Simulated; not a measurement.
Al3Au: equation of state with r2SCAN

Crystal: Al3Au.

```
CELL_PARAMETERS angstrom
-2.02533 2.02533 4.05660
2.02533 -2.02533 4.05660
2.02533 2.02533 -4.05660
ATOMIC_POSITIONS crystal
Au 0.00000 0.00000 0.00000
Al 0.50000 0.50000 0.00000
Al 0.25000 0.75000 0.50000
Al 0.75000 0.25000 0.50000
```

The cell comes from a database or a generator and needn't be the stable form of this composition.

```
Program             : unnamed code
Task                : equation of state
Functional          : r2SCAN
Potentials or basis : all-electron LAPW, scalar-relativistic
Basis error allowed : 0.002 eV/atom
k mesh              : 9 × 9 × 9
Occupations         : fermi-dirac, width 0.05 eV
Spin                : no spin polarisation
```

```
Equilibrium volume                        : 16.19 Å³/atom
Bulk modulus at fixed shape and positions : 108 GPa
Pressure derivative of the bulk modulus   : 4.8
```

Energy against volume, from the lowest point:
```tsv
volume (Å³/atom)	energy (meV/atom)
15.642	6.54
15.974	0.76
16.307	0.00
16.640	3.68
16.973	11.28
17.306	22.40
17.638	36.61
```

All runs of the series together: 2.6 min on 2 threads of Arm Neoverse V1, with other jobs on the host.

Caveat: the cell was scaled at fixed shape and fractional positions, which overstates the stiffness of a crystal with free parameters, most of all of layers and chains. Spin-orbit coupling is left out, which matters for the levels of Au.
